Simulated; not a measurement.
# SiH3Cl + ZnHF: a complex and its separated parts

The complex below is one end of an elementary step. How strongly is it bound against its free parts?

Program: an electronic-structure code, Gaussian basis. Level of theory: PBE0-D4/def2-TZVP structures, single points in def2-TZVPP, no counterpoise correction. These are calculated values, not measurements.

Levels: SPW92, PBE-D4, BLYP-D4, r2SCAN-D4, B97M-V, PBE0-D4, B3LYP-D4, r2SCAN0-D4, BHLYP-D4, CAM-B3LYP-D4, wB97X-V, wB97M-V, B2PLYP, PBE-QIDH, RPA on PBE, Hartree-Fock, MP2, CCSD, CCSD(T).

Correlated methods freeze the cores. The 3s and 3p shells of Cu and Zn are frozen; filled d shells are correlated. B3LYP uses VWN-RPA correlation. B2PLYP carries no dispersion term here.

94 further runs of the same task are left out: 94 set aside as unsound or not needed.

## Step 1: Starting geometry

The complex: 8 atoms, charge 0, spin multiplicity 1.

Atoms are counted from 1 here; the program's logs count them from 0.

Bond lengths: Si1–Cl2 2.075 Å, Si1–H3 1.478 Å, Si1–H4 1.479 Å, Si1–H5 1.478 Å, Zn6–H7 1.518 Å, Zn6–F8 1.759 Å. Angles: Cl2–Si1–H3 107.9°, Cl2–Si1–H4 106.7°, Cl2–Si1–H5 108.0°, H3–Si1–H4 111.3°, H3–Si1–H5 111.4°, H4–Si1–H5 111.3°, H7–Zn6–F8 171.2°.

As a file:

```xyz
8
charge 0, multiplicity 1
Si   -0.5263    0.4676   -1.3356
Cl    1.2070    0.8421   -0.2589
H    -0.5934   -0.9854   -1.5992
H    -0.4190    1.2373   -2.5940
H    -1.6745    0.9230   -0.5238
Zn    0.6125   -0.8027    2.0061
H    -0.7433   -1.2809    1.5199
F     2.1369   -0.4010    2.7854
```

Its parts: SiH3Cl holds atoms 1, 2, 3, 4, 5; ZnHF holds atoms 6, 7, 8. Each part counts its atoms afresh in its own runs.

## Step 2: Relaxing SiH3Cl alone

File relax-a/in.yaml:

```yaml
crystal:
  periodic: [false, false, false]
  atoms:
    - {symbol: Si, position_ang: [-0.526258, 0.467593, -1.335581]}
    - {symbol: Cl, position_ang: [1.206982, 0.842136, -0.258903]}
    - {symbol: H, position_ang: [-0.593372, -0.985361, -1.599166]}
    - {symbol: H, position_ang: [-0.418995, 1.237283, -2.593979]}
    - {symbol: H, position_ang: [-1.674538, 0.922951, -0.523845]}
basis:
  gaussian: {orbitals: def2-TZVP}
hamiltonian: {xc: pbe0, dispersion: d4}
relax: {f_tol: 0.005, max_steps: 200}
```

Command:

```console
dft run in.yaml --threads 8 --pin off --events-out ev --progress --plain --max-ram 19148MiB
```

The log of the run, shortened:

```text
Functional definition: PBE0
  name "PBE0"
  cite "Adamo & Barone, J. Chem. Phys. 110, 6158 (1999) doi:10.1063/1.478522"
  cite "Perdew, Burke & Ernzerhof, Phys. Rev. Lett. 77, 3865 (1996) doi:10.1103/PhysRevLett.77.3865"
  parent pbe
[...]
668 factors; their error is unknown
[...]
mean field -20443.32786035 eV, -751.2784418825 hartree, gradient 4.6e-5 eV, S^2 0.000000; 0 other end points of the search recorded, 0 dependent functions left out
[...]
reference -20443.32788684 eV, -751.2784428561 hartree; 17, 17 occupied and 75, 75 virtual orbitals, 668 factors
[...]
reference -20443.33422348 eV, -751.2786757232 hartree; 17, 17 occupied and 75, 75 virtual orbitals, 668 factors
Total energy: -20443.39654094 eV, -751.2809658477 hartree
Atom 0 at    -0.508236     0.474275    -1.329654 Å, force     0.000317     0.000212    -0.000082 eV/Å
Atom 1 at     1.202327     0.836249    -0.252743 Å, force     0.000551     0.000121     0.000340 eV/Å
Atom 2 at    -0.595202    -0.978917    -1.600063 Å, force    -0.000139    -0.000760    -0.000173 eV/Å
Atom 3 at    -0.433817     1.232068    -2.599580 Å, force    -0.000041     0.000233    -0.000454 eV/Å
Atom 4 at    -1.671252     0.920926    -0.529435 Å, force    -0.000688     0.000194     0.000369 eV/Å
Dipole moment:    -0.218421    -0.046225    -0.137505 e Å
```

It took 1.6 s on 8 threads of Arm Neoverse V1, shared host.

Step by step:

```csv
step,energy from step 1 (eV),largest force component (eV/Å)
1,0.0000,0.4561
2,-0.0058,0.0814
3,-0.0063,0.0444
4,-0.0064,0.0008
```

Close pairs (by a distance rule), those that changed most:

```csv
bond,before (Å),after (Å),change (Å)
Si1–Cl2,2.075,2.053,-0.021
Si1–H5,1.478,1.481,+0.003
Si1–H3,1.478,1.481,+0.002
Si1–H4,1.479,1.481,+0.002
```

## Step 3: Relaxing ZnHF alone

File relax-b/in.yaml:

```yaml
crystal:
  periodic: [false, false, false]
  atoms:
    - {symbol: Zn, position_ang: [0.612483, -0.802719, 2.006102]}
    - {symbol: H, position_ang: [-0.743287, -1.280878, 1.519854]}
    - {symbol: F, position_ang: [2.136885, -0.401006, 2.785418]}
basis:
  gaussian: {orbitals: def2-TZVP}
hamiltonian: {xc: pbe0, dispersion: d4}
relax: {f_tol: 0.005, max_steps: 200}
```

Command:

```console
dft run in.yaml --threads 8 --pin off --events-out ev --progress --plain --max-ram 19148MiB
```

The log of the run, shortened:

```text
[... 5 set-up lines as earlier in the session ...]
[...]
741 factors; their error is unknown
[...]
mean field -51145.32268412 eV, -1879.5559410967 hartree, gradient 4.9e-5 eV, S^2 0.000000; 0 other end points of the search recorded, 0 dependent functions left out
[...]
reference -51145.34424920 eV, -1879.5567335986 hartree; 20, 20 occupied and 65, 65 virtual orbitals, 741 factors
Total energy: -51145.36342044 eV, -1879.5574381287 hartree
Atom 0 at     0.597340    -0.849943     2.072342 Å, force    -0.000259    -0.000083    -0.000107 eV/Å
Atom 1 at    -0.730749    -1.254645     1.487028 Å, force     0.000196     0.000062     0.000082 eV/Å
Atom 2 at     2.139489    -0.380015     2.752004 Å, force     0.000063     0.000021     0.000024 eV/Å
Dipole moment:    -0.398492    -0.121429    -0.175626 e Å
```

Wall time 1.9 s (8 threads of Arm Neoverse V1, shared host).

Step by step:

```csv
step,energy from step 1 (eV),largest force component (eV/Å)
1,0.0000,0.2930
2,-0.0168,0.1491
3,-0.0214,0.0876
4,-0.0216,0.0063
5,-0.0216,0.0003
```

Distances of close pairs at the start and the end, largest changes first:

```csv
bond,before (Å),after (Å),change (Å)
Zn1–H2,1.518,1.507,-0.011
Zn1–F3,1.759,1.750,-0.009
```

## Step 4: SPW92/def2-TZVPP

File parta/in.yaml:

```yaml
crystal:
  periodic: [false, false, false]
  atoms:
    - {symbol: Si, position_ang: [-0.508236, 0.474275, -1.329654]}
    - {symbol: Cl, position_ang: [1.202327, 0.836249, -0.252743]}
    - {symbol: H, position_ang: [-0.595202, -0.978917, -1.600063]}
    - {symbol: H, position_ang: [-0.433817, 1.232068, -2.599580]}
    - {symbol: H, position_ang: [-1.671252, 0.920926, -0.529435]}
basis:
  gaussian: {orbitals: def2-TZVPP}
hamiltonian: {xc: lda}
```

File partb/in.yaml:

```yaml
crystal:
  periodic: [false, false, false]
  atoms:
    - {symbol: Zn, position_ang: [0.597340, -0.849943, 2.072342]}
    - {symbol: H, position_ang: [-0.730749, -1.254645, 1.487028]}
    - {symbol: F, position_ang: [2.139489, -0.380015, 2.752004]}
basis:
  gaussian: {orbitals: def2-TZVPP}
hamiltonian: {xc: lda}
```

The same command starts each run, in its folder.

Command:

```console
dft run in.yaml --threads 8 --pin off --events-out ev --progress --plain --max-ram 19148MiB
```

Log of parta, shortened:

```text
Functional definition: SPW92
  name "SPW92"
  cite "Dirac, Proc. Camb. Phil. Soc. 26, 376 (1930) doi:10.1017/S0305004100016108"
  cite "Slater, Phys. Rev. 81, 385 (1951) doi:10.1103/PhysRev.81.385"
  cite "Perdew & Wang, Phys. Rev. B 45, 13244 (1992) doi:10.1103/PhysRevB.45.13244"
[...]
759 factors; their error is unknown
[...]
mean field -20377.82342814 eV, -748.8711983994 hartree, gradient 3.4e-5 eV, S^2 0.000000; 0 other end points of the search recorded, 0 dependent functions left out
reference -20377.82346035 eV, -748.8711995831 hartree; 17, 17 occupied and 109, 109 virtual orbitals, 759 factors
Total energy: -20377.82346035 eV, -748.8711995831 hartree
```

Log of partb, shortened:

```text
[... 5 set-up lines as earlier in the session ...]
[...]
714 factors; their error is unknown
[...]
mean field -51058.56626820 eV, -1876.3677016173 hartree, gradient 4.5e-5 eV, S^2 0.000000; 0 other end points of the search recorded, 0 dependent functions left out
reference -51058.56630639 eV, -1876.3677030205 hartree; 20, 20 occupied and 89, 89 virtual orbitals, 714 factors
Total energy: -51058.56630639 eV, -1876.3677030205 hartree
```

They took 0.25 s (parta), 0.25 s (partb) on 8 threads of Arm Neoverse V1, shared host.

## Step 5: PBE-D4/def2-TZVPP

Each input of step 4 (parta, partb) changes in the same lines:

```diff
-hamiltonian: {xc: lda}
+hamiltonian: {xc: pbe, dispersion: d4}
```

Each run has its own folder and the same command.

Command:

```console
dft run in.yaml --threads 8 --pin off --events-out ev --progress --plain --max-ram 19148MiB
```

Output in parta, shortened:

```text
Functional definition: PBE
  name "PBE"
[... 2 set-up lines as earlier in the session ...]
[...]
759 factors; their error is unknown
[...]
mean field -20441.42552824 eV, -751.2085324669 hartree, gradient 1.9e-5 eV, S^2 0.000000; 0 other end points of the search recorded, 0 dependent functions left out
reference -20441.42556253 eV, -751.2085337269 hartree; 17, 17 occupied and 109, 109 virtual orbitals, 759 factors
Total energy: -20441.50052134 eV, -751.2112884127 hartree
```

Log of partb, shortened:

```text
[... 4 set-up lines as earlier in the session ...]
[...]
714 factors; their error is unknown
[...]
mean field -51144.98030720 eV, -1879.5433589766 hartree, gradient 2.2e-5 eV, S^2 0.000000; 0 other end points of the search recorded, 0 dependent functions left out
reference -51144.98034783 eV, -1879.5433604699 hartree; 20, 20 occupied and 89, 89 virtual orbitals, 714 factors
Total energy: -51145.00351179 eV, -1879.5442117300 hartree
```

Times: 0.35 s (parta), 0.3 s (partb) on 8 threads of Arm Neoverse V1, shared host.

## Step 6: BLYP-D4/def2-TZVPP

The same edit goes into each in.yaml of step 5 (parta, partb):

```diff
-hamiltonian: {xc: pbe, dispersion: d4}
+hamiltonian: {xc: {name: BLYP}, dispersion: d4}
```

One command serves all of them, each in its own folder.

Command:

```console
dft run in.yaml --threads 8 --pin off --events-out ev --progress --plain --max-ram 19148MiB
```

parta printed, shortened:

```text
Functional definition: BLYP
  name "BLYP"
  cite "Becke, Phys. Rev. A 38, 3098 (1988) doi:10.1103/PhysRevA.38.3098"
  cite "Lee, Yang & Parr, Phys. Rev. B 37, 785 (1988) doi:10.1103/PhysRevB.37.785"
[...]
759 factors; their error is unknown
[...]
mean field -20450.55189866 eV, -751.5439203938 hartree, gradient 4.0e-5 eV, S^2 0.000000; 0 other end points of the search recorded, 0 dependent functions left out
reference -20450.55219774 eV, -751.5439313848 hartree; 17, 17 occupied and 109, 109 virtual orbitals, 759 factors
Total energy: -20450.72012843 eV, -751.5501027237 hartree
```

Output in partb, shortened:

```text
[... 4 set-up lines as earlier in the session ...]
[...]
714 factors; their error is unknown
[...]
mean field -51157.09140173 eV, -1879.9884334916 hartree, gradient 3.2e-5 eV, S^2 0.000000; 0 other end points of the search recorded, 0 dependent functions left out
reference -51157.09167693 eV, -1879.9884436050 hartree; 20, 20 occupied and 89, 89 virtual orbitals, 714 factors
Total energy: -51157.14408014 eV, -1879.9903693875 hartree
```

Times: 0.35 s (parta), 0.35 s (partb) on 8 threads of Arm Neoverse V1, shared host.

## Step 7: r2SCAN-D4/def2-TZVPP

The same edit goes into each in.yaml of step 6 (parta, partb):

```diff
-hamiltonian: {xc: {name: BLYP}, dispersion: d4}
+hamiltonian: {xc: r2scan, dispersion: d4}
```

One command serves all of them, each in its own folder.

Command:

```console
dft run in.yaml --threads 8 --pin off --events-out ev --progress --plain --max-ram 19148MiB
```

parta printed, shortened:

```text
Functional definition: r2SCAN
  name "r2SCAN"
  cite "Furness, Kaplan, Ning, Perdew & Sun, J. Phys. Chem. Lett. 11, 8208 (2020) doi:10.1021/acs.jpclett.0c02405"
  cite "Furness, Kaplan, Ning, Perdew & Sun, J. Phys. Chem. Lett. 11, 9248 (2020) doi:10.1021/acs.jpclett.0c03077"
  parent r2scan
[...]
759 factors; their error is unknown
[...]
mean field -20449.27885655 eV, -751.4971369593 hartree, gradient 4.9e-5 eV, S^2 0.000000; 0 other end points of the search recorded, 0 dependent functions left out
reference -20449.27886642 eV, -751.4971373219 hartree; 17, 17 occupied and 109, 109 virtual orbitals, 759 factors
Total energy: -20449.29515146 eV, -751.4977357862 hartree
```

Output in partb, shortened:

```text
[... 5 set-up lines as earlier in the session ...]
[...]
714 factors; their error is unknown
[...]
mean field -51153.34677507 eV, -1879.8508210001 hartree, gradient 3.2e-5 eV, S^2 0.000000; 0 other end points of the search recorded, 0 dependent functions left out
reference -51153.34678822 eV, -1879.8508214832 hartree; 20, 20 occupied and 89, 89 virtual orbitals, 714 factors
Total energy: -51153.35195751 eV, -1879.8510114512 hartree
```

Wall times: 0.85 s (parta), 0.75 s (partb) on 8 threads of Arm Neoverse V1, shared host.

## Step 8: B97M-V/def2-TZVPP

The same edit goes into each in.yaml of step 7 (parta, partb):

```diff
-hamiltonian: {xc: r2scan, dispersion: d4}
+hamiltonian: {xc: {name: B97M-V}}
```

Each run has its own folder and the same command.

Command:

```console
dft run in.yaml --threads 8 --pin off --events-out ev --progress --plain --max-ram 19148MiB
```

parta printed, shortened:

```text
Functional definition: B97M-V
  name "B97M-V"
  cite "Mardirossian & Head-Gordon, J. Chem. Phys. 142, 074111 (2015) doi:10.1063/1.4907719"
  cite "Becke, J. Chem. Phys. 107, 8554 (1997) doi:10.1063/1.475007"
  cite "Vydrov & Van Voorhis, J. Chem. Phys. 133, 244103 (2010) doi:10.1063/1.3521275"
  # Of w^i u^j: cxij and so on, Table III.
[...]
  gx(w, u) = cx00 + cx01*u + cx02*u^2 + (cx10 + cx11*u)*w
[...]
  gos(w, u) = cos00 + cos01*u + cos03*u^3 + cos10*w + cos32*w^3*u^2
[...]
      + integral(e_c_pw_mod_opposite_spin*gos(b97_w_opposite, b97_u_opposite)) + vv10(b, c)
759 factors; their error is unknown
[...]
mean field -20445.62348865 eV, -751.3628046666 hartree, gradient 3.6e-5 eV, S^2 0.000000; 0 other end points of the search recorded, 0 dependent functions left out
reference -20445.62353882 eV, -751.3628065104 hartree; 17, 17 occupied and 109, 109 virtual orbitals, 759 factors
Total energy: -20445.62353882 eV, -751.3628065104 hartree
```

Output in partb, shortened:

```text
[... 5 set-up lines as earlier in the session ...]
  # Of w^i u^j: cxij and so on, Table III.
[...]
  gx(w, u) = cx00 + cx01*u + cx02*u^2 + (cx10 + cx11*u)*w
[...]
  gos(w, u) = cos00 + cos01*u + cos03*u^3 + cos10*w + cos32*w^3*u^2
[...]
      + integral(e_c_pw_mod_opposite_spin*gos(b97_w_opposite, b97_u_opposite)) + vv10(b, c)
714 factors; their error is unknown
[...]
mean field -51144.19593212 eV, -1879.5145337242 hartree, gradient 2.7e-5 eV, S^2 0.000000; 0 other end points of the search recorded, 0 dependent functions left out
reference -51144.19599097 eV, -1879.5145358872 hartree; 20, 20 occupied and 89, 89 virtual orbitals, 714 factors
Total energy: -51144.19599097 eV, -1879.5145358872 hartree
```

They took 1.1 s (parta), 0.8 s (partb) on 8 threads of Arm Neoverse V1, shared host.

## Step 9: PBE0-D4/def2-TZVPP

The same edit goes into each in.yaml of step 8 (parta, partb):

```diff
-hamiltonian: {xc: {name: B97M-V}}
+hamiltonian: {xc: pbe0, dispersion: d4}
+output: {orbitals: {seedname: orbitals}}
```

Each run has its own folder and the same command.

Command:

```console
dft run in.yaml --threads 8 --pin off --events-out ev --progress --plain --max-ram 19148MiB
```

parta printed, shortened:

```text
[... 5 set-up lines as earlier in the session ...]
[...]
793 factors; their error is unknown
[...]
mean field -20443.34834839 eV, -751.2791948042 hartree, gradient 2.5e-5 eV, S^2 0.000000; 0 other end points of the search recorded, 0 dependent functions left out
reference -20443.34837437 eV, -751.2791957588 hartree; 17, 17 occupied and 109, 109 virtual orbitals, 793 factors
Total energy: -20443.41069183 eV, -751.2814858833 hartree
```

partb printed, shortened:

```text
[... 5 set-up lines as earlier in the session ...]
[...]
799 factors; their error is unknown
[...]
mean field -51145.39155827 eV, -1879.5584721751 hartree, gradient 5.4e-5 eV, S^2 0.000000; 0 other end points of the search recorded, 0 dependent functions left out
reference -51145.39158844 eV, -1879.5584732836 hartree; 20, 20 occupied and 89, 89 virtual orbitals, 799 factors
Total energy: -51145.41075968 eV, -1879.5591778136 hartree
```

Wall times: 0.4 s (parta), 0.35 s (partb) on 8 threads of Arm Neoverse V1, shared host.

## Step 10: B3LYP-D4/def2-TZVPP

Each input of step 9 (parta, partb) changes in the same lines:

```diff
-hamiltonian: {xc: pbe0, dispersion: d4}
-output: {orbitals: {seedname: orbitals}}
+hamiltonian: {xc: {name: B3LYP}, dispersion: d4}
```

Each run has its own folder and the same command.

Command:

```console
dft run in.yaml --threads 8 --pin off --events-out ev --progress --plain --max-ram 19148MiB
```

parta printed, shortened:

```text
Functional definition: B3LYP
  name "B3LYP"
  cite "Stephens, Devlin, Chabalowski & Frisch, J. Phys. Chem. 98, 11623 (1994) doi:10.1021/j100096a001"
[... 2 set-up lines as earlier in the session ...]
  cite "Vosko, Wilk & Nusair, Can. J. Phys. 58, 1200 (1980) doi:10.1139/p80-159"
[...]
781 factors; their error is unknown
[...]
mean field -20452.02733890 eV, -751.5981418226 hartree, gradient 2.6e-5 eV, S^2 0.000000; 0 other end points of the search recorded, 0 dependent functions left out
reference -20452.02756331 eV, -751.5981500694 hartree; 17, 17 occupied and 109, 109 virtual orbitals, 781 factors
Total energy: -20452.15065200 eV, -751.6026734953 hartree
```

Output in partb, shortened:

```text
[... 6 set-up lines as earlier in the session ...]
[...]
779 factors; their error is unknown
[...]
mean field -51156.33780689 eV, -1879.9607393921 hartree, gradient 3.6e-5 eV, S^2 0.000000; 0 other end points of the search recorded, 0 dependent functions left out
reference -51156.33801342 eV, -1879.9607469820 hartree; 20, 20 occupied and 89, 89 virtual orbitals, 779 factors
Total energy: -51156.37585453 eV, -1879.9621376171 hartree
```

They took 0.45 s (parta), 0.4 s (partb) on 8 threads of Arm Neoverse V1, shared host.

## Step 11: r2SCAN0-D4/def2-TZVPP

The same edit goes into each in.yaml of step 10 (parta, partb):

```diff
-hamiltonian: {xc: {name: B3LYP}, dispersion: d4}
+hamiltonian: {xc: {name: r2SCAN0}, dispersion: d4}
```

Each run has its own folder and the same command.

Command:

```console
dft run in.yaml --threads 8 --pin off --events-out ev --progress --plain --max-ram 19148MiB
```

Output in parta, shortened:

```text
Functional definition: r2SCAN0
  name "r2SCAN0"
  cite "Bursch, Neugebauer, Ehlert & Grimme, J. Chem. Phys. 156, 134105 (2022) doi:10.1063/5.0086040"
[... 3 set-up lines as earlier in the session ...]
[...]
793 factors; their error is unknown
[...]
mean field -20449.12842155 eV, -751.4916085750 hartree, gradient 3.3e-5 eV, S^2 0.000000; 0 other end points of the search recorded, 0 dependent functions left out
reference -20449.12842942 eV, -751.4916088640 hartree; 17, 17 occupied and 109, 109 virtual orbitals, 793 factors
Total energy: -20449.14799241 eV, -751.4923277906 hartree
```

partb printed, shortened:

```text
[... 6 set-up lines as earlier in the session ...]
[...]
799 factors; their error is unknown
[...]
mean field -51151.86260203 eV, -1879.7962786469 hartree, gradient 4.4e-5 eV, S^2 0.000000; 0 other end points of the search recorded, 0 dependent functions left out
reference -51151.86261245 eV, -1879.7962790298 hartree; 20, 20 occupied and 89, 89 virtual orbitals, 799 factors
Total energy: -51151.86874301 eV, -1879.7965043238 hartree
```

Times: 0.85 s (parta), 0.85 s (partb) on 8 threads of Arm Neoverse V1, shared host.

## Step 12: BHLYP-D4/def2-TZVPP

Each input of step 11 (parta, partb) changes in the same lines:

```diff
-hamiltonian: {xc: {name: r2SCAN0}, dispersion: d4}
+hamiltonian: {xc: {name: BHLYP}, dispersion: d4}
```

Each run has its own folder and the same command.

Command:

```console
dft run in.yaml --threads 8 --pin off --events-out ev --progress --plain --max-ram 19148MiB
```

Log of parta, shortened:

```text
Functional definition: BHLYP
  name "BHLYP"
  cite "Becke, J. Chem. Phys. 98, 1372 (1993) doi:10.1063/1.464304"
[... 2 set-up lines as earlier in the session ...]
[...]
831 factors; their error is unknown
[...]
mean field -20450.95226423 eV, -751.5586335573 hartree, gradient 3.0e-5 eV, S^2 0.000000; 0 other end points of the search recorded, 0 dependent functions left out
reference -20450.95241720 eV, -751.5586391788 hartree; 17, 17 occupied and 109, 109 virtual orbitals, 831 factors
Total energy: -20451.05061727 eV, -751.5622479647 hartree
```

Output in partb, shortened:

```text
[... 5 set-up lines as earlier in the session ...]
[...]
874 factors; their error is unknown
[...]
mean field -51152.66594763 eV, -1879.8258010531 hartree, gradient 2.0e-5 eV, S^2 0.000000; 0 other end points of the search recorded, 0 dependent functions left out
reference -51152.66608670 eV, -1879.8258061638 hartree; 20, 20 occupied and 89, 89 virtual orbitals, 874 factors
Total energy: -51152.69478376 eV, -1879.8268607614 hartree
```

They took 0.4 s (parta), 0.4 s (partb) on 8 threads of Arm Neoverse V1, shared host.

## Step 13: CAM-B3LYP-D4/def2-TZVPP

Each input of step 12 (parta, partb) changes in the same lines:

```diff
-hamiltonian: {xc: {name: BHLYP}, dispersion: d4}
+hamiltonian: {xc: {name: CAM-B3LYP}, dispersion: d4}
```

One command serves all of them, each in its own folder.

Command:

```console
dft run in.yaml --threads 8 --pin off --events-out ev --progress --plain --max-ram 19148MiB
```

parta printed, shortened:

```text
Functional definition: CAM-B3LYP
  name "CAM-B3LYP"
  cite "Yanai, Tew & Handy, Chem. Phys. Lett. 393, 51 (2004) doi:10.1016/j.cplett.2004.06.011"
  cite "Iikura, Tsuneda, Yanai & Hirao, J. Chem. Phys. 115, 3540 (2001) doi:10.1063/1.1383587"
[... 2 set-up lines as earlier in the session ...]
[...]
  # Exact exchange under (alpha + beta erf(omega r))/r, Becke's under what is left of 1/r.
[...]
781 factors; their error is unknown
171 factors; integrals over basis functions are off by at most 1.5e-5 eV
[...]
mean field -20451.42966055 eV, -751.5761775484 hartree, gradient 2.1e-5 eV, S^2 0.000000; 0 other end points of the search recorded, 0 dependent functions left out
reference -20451.42976974 eV, -751.5761815608 hartree; 17, 17 occupied and 109, 109 virtual orbitals, 781 factors
Total energy: -20451.49300425 eV, -751.5785053865 hartree
```

Log of partb, shortened:

```text
[... 6 set-up lines as earlier in the session ...]
[...]
  # Exact exchange under (alpha + beta erf(omega r))/r, Becke's under what is left of 1/r.
[...]
761 factors; their error is unknown
117 factors; integrals over basis functions are off by at most 1.0e-4 eV
[...]
mean field -51157.37040728 eV, -1879.9986867566 hartree, gradient 3.5e-5 eV, S^2 0.000000; 0 other end points of the search recorded, 0 dependent functions left out
reference -51157.37050822 eV, -1879.9986904659 hartree; 20, 20 occupied and 89, 89 virtual orbitals, 761 factors
Total energy: -51157.38981549 eV, -1879.9993999948 hartree
```

They took 0.5 s (parta), 0.45 s (partb) on 8 threads of Arm Neoverse V1, shared host.

(Part 1 of 2 ends here.)
